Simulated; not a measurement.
# Hf2Sc3N: what a guessed cell relaxes into

The task: take a trial cell of Hf2Sc3N to zero force and stress.

Program: an electronic-structure code. Level of theory: DFT PBE, scalar-relativistic, plane waves, PAW. These are calculated values, not measurements.

### Step 1. The structure to begin with

Symmetry: P6/mmm, No. 191, hexagonal system. Conventional cell: a = 5.848 Å, b = 5.848 Å, c = 3.385 Å, α = 90.00°, β = 90.00°, γ = 120.00°. Around Sc (site symmetry mmm) lie 4 Hf at 2.39 Å and 4 Sc at 2.92 Å and 4 N at 3.38 Å. Around N (site symmetry 6/mmm) lie 6 Hf at 3.38 Å and 12 Sc at 3.38 Å and 2 N at 3.38 Å.

Coordinates:

```xyz
6
Lattice="5.8483 0.0000 0.0000 -2.9242 5.0648 0.0000 0.0000 0.0000 3.3850" Properties=species:S:1:pos:R:3 pbc="T T T"
Hf    2.9242    1.6883    0.0000
Hf    0.0000    3.3765    0.0000
Sc    2.9242    0.0000    1.6925
Sc   -1.4621    2.5324    1.6925
Sc    1.4621    2.5324    1.6925
N     0.0000    0.0000    0.0000
```

The cell is invented: species swapped into a database cell of NdB2Rh3 (P6/mmm, No. 191), with N on the Nd sites, Hf on the B sites and Sc on the Rh sites. Its size is a rough estimate.

### Step 2. Probe: one point on a coarse mesh

Input file input.yaml:

```yaml
crystal:
  lattice:
    - [5.84831755, 0.0, 0.0]
    - [-2.92415878, 5.06479157, 0.0]
    - [0.0, 0.0, 3.38496485]
  atoms:
    - { symbol: Hf, position: [0.66666667, 0.33333333, 0.0] }
    - { symbol: Hf, position: [0.33333333, 0.66666667, 0.0] }
    - { symbol: Sc, position: [0.5, 0.0, 0.5] }
    - { symbol: Sc, position: [0.0, 0.5, 0.5] }
    - { symbol: Sc, position: [0.5, 0.5, 0.5] }
    - { symbol: "N", position: [0.0, 0.0, 0.0] }
basis:
  ecutwfc: 420
kpoints:
  mp_grid: { grid: [3, 3, 6] }
hamiltonian:
  xc: pbe
scf:
  occupations: { method: gaussian, width: 0.1 }
  lower_state_search: "off"
output:
  forces: true
  stress: true
  eigenvalues: true
```

The run is started by

```console
$ dft run input.yaml --threads 1 --pin off --max-ram 2560MiB --backend cpu --events-out ev --progress --plain --runs-dir out
```

Output, shortened:

```text
[...]
SCF converged after 11 iterations
Free energy (F): -38216.721784 eV
[...]
E sigma→0 (E₀):  -38216.704430 eV
Entropy (-TS):   -0.034707 eV (-5.785 meV/atom)
Fermi energy:    15.781230 eV
[...]
--- Forces (eV/Å), atoms counted from 1 ---
  atom   1  Hf     0.00000000     0.00000000     0.00000000
  atom   2  Hf    -0.00000000    -0.00000000     0.00000000
  atom   3  Sc     0.00000000     0.00000000     0.00000000
  atom   4  Sc     0.00000000     0.00000000     0.00000000
  atom   5  Sc    -0.00000000    -0.00000000     0.00000000
  atom   6  N      0.00000000     0.00000000     0.00000000
[...]
--- Stress (GPa, compression-positive) ---
       29.922825      -0.000000       0.000000
       -0.000000      29.922825       0.000000
        0.000000       0.000000      70.041977
  P = ⅓ Tr σ = 43.2959 GPa (432.959 kbar)
--- Band table (eV; the first three rows and the last of 12) ---
[...]
```

Wall time 8.9 s (1 thread of Arm Neoverse N1, shared host); peak memory 0.4 GiB.

From the probe: pressure 43.3 GPa, largest force 0.00 eV/Å, gap on this mesh none (metal). A guess like this is first relaxed loosely on the coarse mesh.

### Step 3. Rough relaxation on the coarse mesh

Edit input.yaml of step 2 so:

```diff
@@ -25 +25,6 @@
   eigenvalues: true
+relax:
+  adjacent_minimum: "off"
+  f_tol: 0.04
+  max_steps: 70
+  cell: { stress_tol: 0.4 }
```

The run is started by

```console
$ dft run input.yaml --threads 1 --pin off --max-ram 2560MiB --backend cpu --events-out ev --progress --plain --runs-dir out
```

Output:

```text
Warning: RAYON_NUM_THREADS=1 ignored (pool sized by the plan → 1); use --threads N
Engine: dft, aarch64-unknown-linux-gnu
Pseudopotentials: kind: paw
Pseudopotential: Hf, paw, valence charge 26, recommended cutoff 420 eV (normal), Hf.paw
Pseudopotential: Sc, paw, valence charge 11, recommended cutoff 420 eV (normal), Sc.paw
Pseudopotential: N, paw, valence charge 5, recommended cutoff 420 eV (normal), N.paw
Functional definition: PBE
  parameter kappa = 0.804
  parameter beta = 0.06672455060314922
  exchange = pbe_x(kappa = kappa, mu = beta*pi^2/3)
  correlation = pbe_c(beta = beta)
Crystal: 6 atoms, lattice volume = 100.264 Å³
Basis set: ecut = 420 eV, 1931 PW (Γ), exchange–correlation on 80×80×48 points (8 copies of the dense FFT grid, shifted against one another)
Bands: 54, of which v1, the nominal top of the filled ones, is band 45 counted from 1 (44 counted from 0)
Symmetry: 24 space group operations
Space group: P6/mmm (ITA 191), of the structure as read, at distance tolerance 4.6e-5 Å
k-points: 12 of 54
Non-local potential: Hf, projectors of the file, l = 0: 3, l = 1: 2, l = 2: 2, l = 3: 3
Non-local potential: Sc, projectors of the file, l = 0: 3, l = 1: 2, l = 2: 3, l = 3: 1
Non-local potential: N, projectors of the file, l = 0: 2, l = 1: 2, l = 2: 1
PAW form: soft (Blöchl's): semilocal exchange-correlation on the pseudo side does not see the compensation charge
PAW one-centre angular grid: Hf, 590 points (default); XC on 64 Gauss nodes
PAW one-centre angular grid: Sc, 590 points (default); XC on 64 Gauss nodes
PAW one-centre angular grid: N, 110 points (default); XC on 64 Gauss nodes
Initial density: superposition of atomic densities (neutral atoms: chi_scale 0, normalization atom), corrected by the library's trained network
Initial wavefunctions: pseudopotential atomic-orbital guess
Functional: x = pbe(κ = 0.804, μ = 0.2195149727645171), c = pbe(β = 0.06672455060314922)
SCF iter   1: F=—  HF=-38216.893345 eV  |F-HF|=—  |Δ(HF+E_count)|=         —  Δρ=2.81e-2  dr2=1.23e0  ethr=1.77e-3  ⟨swp⟩=5.2  Hψ=2127  notcnv=0
preconditioner: auto → LDOS  [metal: Δε(μ)=0.029 eV  Ē_g=16.864 eV  σ=0.100 eV  W_gap=0.16  n_scr=32 (ndim 8)  ℏωp=33.2 eV  f_vac=0.014  D(μ)=5.75/eV (n_scr^D=56)  β→1.0]
SCF iter   2: F=—  HF=-38216.731762 eV  |F-HF|=—  |Δ(HF+E_count)|=   1.62e-1  Δρ=8.58e-3  dr2=5.14e-2  ethr=1.36e-3  ⟨swp⟩=2.0  Hψ=989  notcnv=0  defer=33
preconditioner: auto → Kerker (q_TF=auto, 2.680 Å⁻¹)  [metal: Δε(μ)=0.056 eV  Ē_g=17.015 eV  σ=0.100 eV  W_gap=0.29  n_scr=32 (ndim 8)  ℏωp=33.2 eV  f_vac=0.005  D(μ)=7.42/eV (n_scr^D=68)  β→0.5]
SCF iter   3: F=—  HF=-38216.723364 eV  |F-HF|=—  |Δ(HF+E_count)|=   8.40e-3  Δρ=4.60e-3  dr2=2.86e-2  ethr=5.71e-5  ⟨swp⟩=2.0  Hψ=1151  notcnv=0  defer=33
SCF iter   4: F=—  HF=-38216.721628 eV  |F-HF|=—  |Δ(HF+E_count)|=   1.74e-3  Δρ=2.03e-3  dr2=6.18e-3  ethr=3.18e-5  ⟨swp⟩=2.5  Hψ=859  notcnv=0  defer=33
SCF iter   5: F=—  HF=-38216.721902 eV  |F-HF|=—  |Δ(HF+E_count)|=   2.74e-4  Δρ=1.60e-3  dr2=3.18e-3  ethr=6.87e-6  ⟨swp⟩=1.8  Hψ=708  notcnv=0  defer=33
SCF iter   6: F=—  HF=-38216.721869 eV  |F-HF|=—  |Δ(HF+E_count)|=   3.26e-5  Δρ=9.01e-4  dr2=1.05e-3  ethr=3.53e-6  ⟨swp⟩=1.1  Hψ=616  notcnv=0  defer=33
SCF iter   7: F=—  HF=-38216.721772 eV  |F-HF|=—  |Δ(HF+E_count)|=   9.73e-5  Δρ=4.16e-4  dr2=2.16e-4  ethr=1.17e-6  ⟨swp⟩=2.0  Hψ=826  notcnv=0  defer=33
SCF iter   8: F=—  HF=-38216.721777 eV  |F-HF|=—  |Δ(HF+E_count)|=   4.55e-6  Δρ=1.25e-4  dr2=2.61e-5  ethr=2.40e-7  ⟨swp⟩=2.0  Hψ=678  notcnv=0  defer=33
SCF iter   9: F=—  HF=-38216.721784 eV  |F-HF|=—  |Δ(HF+E_count)|=   7.16e-6  Δρ=5.51e-5  dr2=5.55e-6  ethr=2.90e-8  ⟨swp⟩=1.1  Hψ=650  notcnv=0  defer=33
SCF iter  10: F=—  HF=-38216.721784 eV  |F-HF|=—  |Δ(HF+E_count)|=   2.57e-7  Δρ=7.36e-6  dr2=1.36e-7  ethr=6.17e-9  ⟨swp⟩=1.3  Hψ=619  notcnv=0  defer=33
SCF iter  11: F=-38216.721784 eV  HF=-38216.721784 eV  |F-HF|=1.93e-9  |Δ(HF+E_count)|=   4.82e-9  Δρ=1.64e-6  dr2=3.71e-9  ethr=1.11e-10  ⟨swp⟩=9.5  Hψ=2226  notcnv=0
SCF 1 converged in 11 iterations: F = -38216.721784 eV  dr2 = 3.71e-9
relax step   1: F+E_penalty+E_count = -38216.72178360 eV  Δ(F+E_penalty+E_count) = +0.000e0 eV  max|allowed force component| = 7.035e-18 eV/Å  Δτ_max = 0.0000 Å  P = +43.296 GPa  Ω = 100.264 Å³  (11 SCF iters, dr2 threshold 1.00e-7 eV, accepted)
[... from here on, the SCF cycles and remarks between the steps are left out ...]
relax step   2: F+E_penalty+E_count = -38219.21206498 eV  Δ(F+E_penalty+E_count) = -2.490e0 eV  max|allowed force component| = 2.698e-17 eV/Å  Δτ_max = 0.0000 Å  P = +29.956 GPa  Ω = 109.305 Å³  energy of the carried Pulay correction = -8.465e-3 eV  (10 SCF iters, dr2 threshold 6.00e-7 eV, accepted)
relax step   3: F+E_penalty+E_count = -38220.94082557 eV  Δ(F+E_penalty+E_count) = -1.729e0 eV  max|allowed force component| = 2.197e-17 eV/Å  Δτ_max = 0.0000 Å  P = +20.202 GPa  Ω = 117.759 Å³  energy of the carried Pulay correction = -1.581e-2 eV  (11 SCF iters, dr2 threshold 6.00e-7 eV, accepted)
relax step   4: F+E_penalty+E_count = -38222.12597826 eV  Δ(F+E_penalty+E_count) = -1.185e0 eV  max|allowed force component| = 2.082e-17 eV/Å  Δτ_max = 0.0000 Å  P = +12.804 GPa  Ω = 125.852 Å³  energy of the carried Pulay correction = -2.238e-2 eV  (10 SCF iters, dr2 threshold 6.00e-7 eV, accepted)
relax step   5: F+E_penalty+E_count = -38222.88091725 eV  Δ(F+E_penalty+E_count) = -7.549e-1 eV  max|allowed force component| = 2.236e-17 eV/Å  Δτ_max = 0.0000 Å  P = +7.313 GPa  Ω = 133.035 Å³  energy of the carried Pulay correction = -2.793e-2 eV  (10 SCF iters, dr2 threshold 6.00e-7 eV, accepted)
relax step   6: F+E_penalty+E_count = -38223.32194066 eV  Δ(F+E_penalty+E_count) = -4.410e-1 eV  max|allowed force component| = 2.005e-17 eV/Å  Δτ_max = 0.0000 Å  P = +3.328 GPa  Ω = 138.441 Å³  energy of the carried Pulay correction = -3.201e-2 eV  (9 SCF iters, dr2 threshold 6.00e-7 eV, accepted)
relax step   7: F+E_penalty+E_count = -38223.59334431 eV  Δ(F+E_penalty+E_count) = -2.714e-1 eV  max|allowed force component| = 2.159e-17 eV/Å  Δτ_max = 0.0000 Å  P = +2.572 GPa  Ω = 135.489 Å³  energy of the carried Pulay correction = -3.052e-2 eV  (8 SCF iters, dr2 threshold 6.00e-7 eV, accepted)
relax step   8: F+E_penalty+E_count = -38223.69426934 eV  Δ(F+E_penalty+E_count) = -1.009e-1 eV  max|allowed force component| = 2.544e-17 eV/Å  Δτ_max = 0.0000 Å  P = -0.004 GPa  Ω = 135.804 Å³  energy of the carried Pulay correction = -3.120e-2 eV  (8 SCF iters, dr2 threshold 6.00e-7 eV, accepted)
relax step   9: F+E_penalty+E_count = -38224.32464246 eV  Δ(F+E_penalty+E_count) = -6.304e-1 eV  max|allowed force component| = 1.850e-17 eV/Å  Δτ_max = 0.0000 Å  P = +4.769 GPa  Ω = 135.804 Å³  stress off target by 1.20e1 GPa  SCF on the basis re-selected at this cell (its energy is not comparable with the rows above)  (9 SCF iters)
relax step  10: F+E_penalty+E_count = -38224.64909624 eV  Δ(F+E_penalty+E_count) = -3.245e-1 eV  max|allowed force component| = 2.313e-17 eV/Å  Δτ_max = 0.0000 Å  P = +3.122 GPa  Ω = 138.615 Å³  energy of the carried Pulay correction = -1.673e-3 eV  (7 SCF iters, dr2 threshold 6.00e-7 eV, accepted)
relax step  11: F+E_penalty+E_count = -38224.89363831 eV  Δ(F+E_penalty+E_count) = -2.445e-1 eV  max|allowed force component| = 9.098e-17 eV/Å  Δτ_max = 0.0000 Å  P = +1.859 GPa  Ω = 140.595 Å³  energy of the carried Pulay correction = -2.956e-3 eV  (7 SCF iters, dr2 threshold 6.00e-7 eV, accepted)
relax step  12: F+E_penalty+E_count = -38225.05430077 eV  Δ(F+E_penalty+E_count) = -1.607e-1 eV  max|allowed force component| = 2.776e-17 eV/Å  Δτ_max = 0.0000 Å  P = +1.060 GPa  Ω = 141.679 Å³  energy of the carried Pulay correction = -3.674e-3 eV  (8 SCF iters, dr2 threshold 6.00e-7 eV, accepted)
relax step  13: F+E_penalty+E_count = -38225.14575953 eV  Δ(F+E_penalty+E_count) = -9.146e-2 eV  max|allowed force component| = 5.397e-17 eV/Å  Δτ_max = 0.0000 Å  P = +0.431 GPa  Ω = 142.125 Å³  energy of the carried Pulay correction = -3.939e-3 eV  (9 SCF iters, dr2 threshold 6.00e-7 eV, accepted)
relax step  14: F+E_penalty+E_count = -38225.15315986 eV  Δ(F+E_penalty+E_count) = -7.400e-3 eV  max|allowed force component| = 1.110e-16 eV/Å  Δτ_max = 0.0000 Å  P = -0.256 GPa  Ω = 143.166 Å³  energy of the carried Pulay correction = -4.698e-3 eV  (8 SCF iters, dr2 threshold 6.00e-7 eV, accepted)
relax step  15: F+E_penalty+E_count = -38225.15487495 eV  Δ(F+E_penalty+E_count) = -1.715e-3 eV  max|allowed force component| = 6.785e-17 eV/Å  Δτ_max = 0.0000 Å  P = +0.088 GPa  Ω = 142.378 Å³  energy of the carried Pulay correction = -4.101e-3 eV  (7 SCF iters, dr2 threshold 6.00e-7 eV, accepted)
relax step  16: F+E_penalty+E_count = -38225.18064386 eV  Δ(F+E_penalty+E_count) = -2.577e-2 eV  max|allowed force component| = 1.696e-17 eV/Å  Δτ_max = 0.0000 Å  P = +0.277 GPa  Ω = 142.378 Å³  stress off target by 6.39e-1 GPa  SCF on the basis re-selected at this cell (its energy is not comparable with the rows above)  (7 SCF iters)
relax step  17: F+E_penalty+E_count = -38225.18190272 eV  Δ(F+E_penalty+E_count) = -1.259e-3 eV  max|allowed force component| = 8.018e-17 eV/Å  Δτ_max = 0.0000 Å  P = +0.016 GPa  Ω = 142.948 Å³  energy of the carried Pulay correction = -2.886e-4 eV  (6 SCF iters, dr2 threshold 6.00e-7 eV, accepted)
relax step  18: F+E_penalty+E_count = -38225.18221853 eV  Δ(F+E_penalty+E_count) = -3.158e-4 eV  max|allowed force component| = 9.252e-17 eV/Å  Δτ_max = 0.0000 Å  P = +0.015 GPa  Ω = 142.948 Å³  stress off target by 4.67e-2 GPa  SCF on the basis re-selected at this cell (its energy is not comparable with the rows above)  (6 SCF iters)
basis re-selected at this cell: Δ(F+E_penalty+E_count) = -3.158e-4 eV, ΔP = -0.001 GPa vs the last step (what re-selecting the basis moved, of the pressure what is left beyond the Pulay correction that the steps carried, after the strain that the cell walked since its last selection, with what the two solves' SCF thresholds leave and, on support functions, any second-order correction that the steps lacked; it is no measure of the basis error at this ecutwfc). This SCF's stress stands 4.67e-2 GPa from its target on what of the cell is left free (relax.cell.stress_tol is 4.00e-1 GPa) and its largest allowed force component is 9.25e-17 eV/Å (relax.f_tol is 4.00e-2 eV/Å): within both
SCF converged after 6 iterations
Free energy (F): -38225.182219 eV
Harris-Foulkes:  -38225.182219 eV  (|F-HF|=2.18e-11)
Internal energy: -38225.118215 eV  (E = F + TS)
E sigma→0 (E₀):  -38225.150217 eV
Entropy (-TS):   -0.064003 eV (-10.667 meV/atom)
Fermi energy:    10.832563 eV
--- Per-component energies (eV) ---
  E_band       = -833.752633
  E_kinetic    = 1749.990520
  E_local      = -16738.360660  (includes V_loc(G=0)·N_el)
  E_nonlocal   = -2184.707159
  E_hartree    = 7425.484308
  E_xc         = -967.123752
  E_vxc        = -987.877420  (∫ρ·V_xc dr)
  E_paw        = -16849.217432  (= ΣΔE_a)
  E_vpaw       = 2476.233007  (= ΣTr[D̂ρ^β])
  E_aug_tail   = 0.000102  (compensation charges beyond the density's cutoff)
  E_ewald      = -10661.184143
  E_smearing   = -0.064003  (= −TS)
  E_closure    = -0.000000  (closes the sum)
  Σ components = -38225.182219   (vs F -38225.182219, Δ=0.00e0)
--- Forces (eV/Å), atoms counted from 1 ---
  atom   1  Hf     0.00000000     0.00000000     0.00000000
  atom   2  Hf     0.00000000    -0.00000000     0.00000000
  atom   3  Sc     0.00000000     0.00000000     0.00000000
  atom   4  Sc     0.00000000     0.00000000     0.00000000
  atom   5  Sc     0.00000000     0.00000000     0.00000000
  atom   6  N      0.00000000    -0.00000000     0.00000000
  max |Σ_I F_I| component: 1.85e-17 eV/Å
--- Stress (GPa, compression-positive) ---
       -0.000137      -0.000000       0.000000
       -0.000000      -0.000137       0.000000
        0.000000       0.000000       0.046675
  P = ⅓ Tr σ = 0.0155 GPa (0.155 kbar)
--- Band table (eV; the first three rows and the last of 12) ---
  k-point 0: bands = ["-51.3193", "-51.2953", "-38.4494", "-38.2645", "-38.2645", "-20.0560", "-20.0560", "-20.0149", "-19.9240", "-19.8206", "-19.8206", "-17.7031", "-17.4173", "-17.4173", "-16.9728", "-16.8862", "-16.8570", "-16.8570", "-16.5732", "-16.5732", "-1.3554", "-1.2983", "-1.2983", "-1.2955", "-1.2955", "-1.2945", "-1.2926", "-1.2889", "-1.2889", "-1.2852", "-1.2852", "-1.2810", "-1.2594", "-1.2573", "-1.2383", "5.9060", "8.7660", "8.8522", "8.8522", "9.5410", "10.0326", "10.0709", "10.2993", "10.2993", "10.4775", "10.6254", "10.6254", "10.7671", "10.7671", "11.1892", "11.1892", "12.2363", "12.7936", "13.6591"]
[... 3 lines left out ...]
--- Relaxed structure (15 steps of the walk, 15 accepted, 3 SCFs on fresh bases) ---
  F+E_penalty+E_count = -38225.18221853 eV   max|allowed force component| = 9.252e-17 eV/Å   (the final SCF, on the basis selected at the relaxed cell)
  cell:  # Å, volume = 142.9477 Å³
    - [5.576560449354528, 2.7526112893948175e-9, 0.0]
    - [-2.7882802270610947, 4.82944301350428, 0.0]
    - [0.0, 0.0, 5.307790345312825]
  atoms:
    - { symbol: Hf, position: [0.6666666666666665, 0.3333333333333333, 0.0] }
    - { symbol: Hf, position: [0.3333333333333333, 0.6666666666666666, 0.0] }
    - { symbol: Sc, position: [0.49999999999999994, 0.0, 0.49999999999999994] }
    - { symbol: Sc, position: [-5.551115123125783e-17, 0.49999999999999994, 0.49999999999999994] }
    - { symbol: Sc, position: [0.4999999999999999, 0.4999999999999999, 0.49999999999999994] }
    - { symbol: N, position: [2.787675322401693e-35, -2.3180253295477766e-35, 0.0] }
```

Run time: 3.6 min. Hardware: 1 thread of Arm Neoverse N1, shared host; peak memory 0.45 GiB.

The steps of the relaxation:

| step | E - E(step 1) (eV/cell) | largest force component (eV/Å) | pressure (GPa) | volume (Å³) |
| --- | --- | --- | --- | --- |
| 1 | 0.0000 | 0.0000 | 43.30 | 100.26 |
| 2 | -2.4903 | 0.0000 | 29.96 | 109.31 |
| 3 | -4.2190 | 0.0000 | 20.20 | 117.76 |
| 4 | -5.4042 | 0.0000 | 12.80 | 125.85 |
| 5 | -6.1591 | 0.0000 | 7.31 | 133.04 |
| 6 | -6.6002 | 0.0000 | 3.33 | 138.44 |
| 7 | -6.8716 | 0.0000 | 2.57 | 135.49 |
| 8 | -6.9725 | 0.0000 | 0.00 | 135.80 |
| 9 | -7.6029 | 0.0000 | 4.77 | 135.80 |
| 10 | -7.9273 | 0.0000 | 3.12 | 138.62 |
| 11 | -8.1719 | 0.0000 | 1.86 | 140.60 |
| 12 | -8.3325 | 0.0000 | 1.06 | 141.68 |
| 13 | -8.4240 | 0.0000 | 0.43 | 142.13 |
| 14 | -8.4314 | 0.0000 | -0.26 | 143.17 |
| 15 | -8.4331 | 0.0000 | 0.09 | 142.38 |
| 16 | -8.4589 | 0.0000 | 0.28 | 142.38 |
| 17 | -8.4601 | 0.0000 | 0.02 | 142.95 |
| 18 | -8.4604 | 0.0000 | 0.02 | 142.95 |

Step 1 is the start. Steps 9, 16, 18 each repeat the geometry before them on a plane-wave basis chosen anew, so the energy can jump there without any move.

|  | before | after | change |
| --- | --- | --- | --- |
| a (Å) | 5.848 | 5.577 | -4.6 % |
| b (Å) | 5.848 | 5.577 | -4.6 % |
| c (Å) | 3.385 | 5.308 | +56.8 % |
| volume (Å³/atom) | 16.71 | 23.82 | +42.6 % |
| shortest distance (Å) | 2.391 | 2.788 | +16.6 % |
| space group (0.01 Å) | P6/mmm | P6/mmm | same |

Forces and stress were held to the start's 24 operations: a distortion of lower symmetry was not tested.

(Continued in part 2 of 4.)
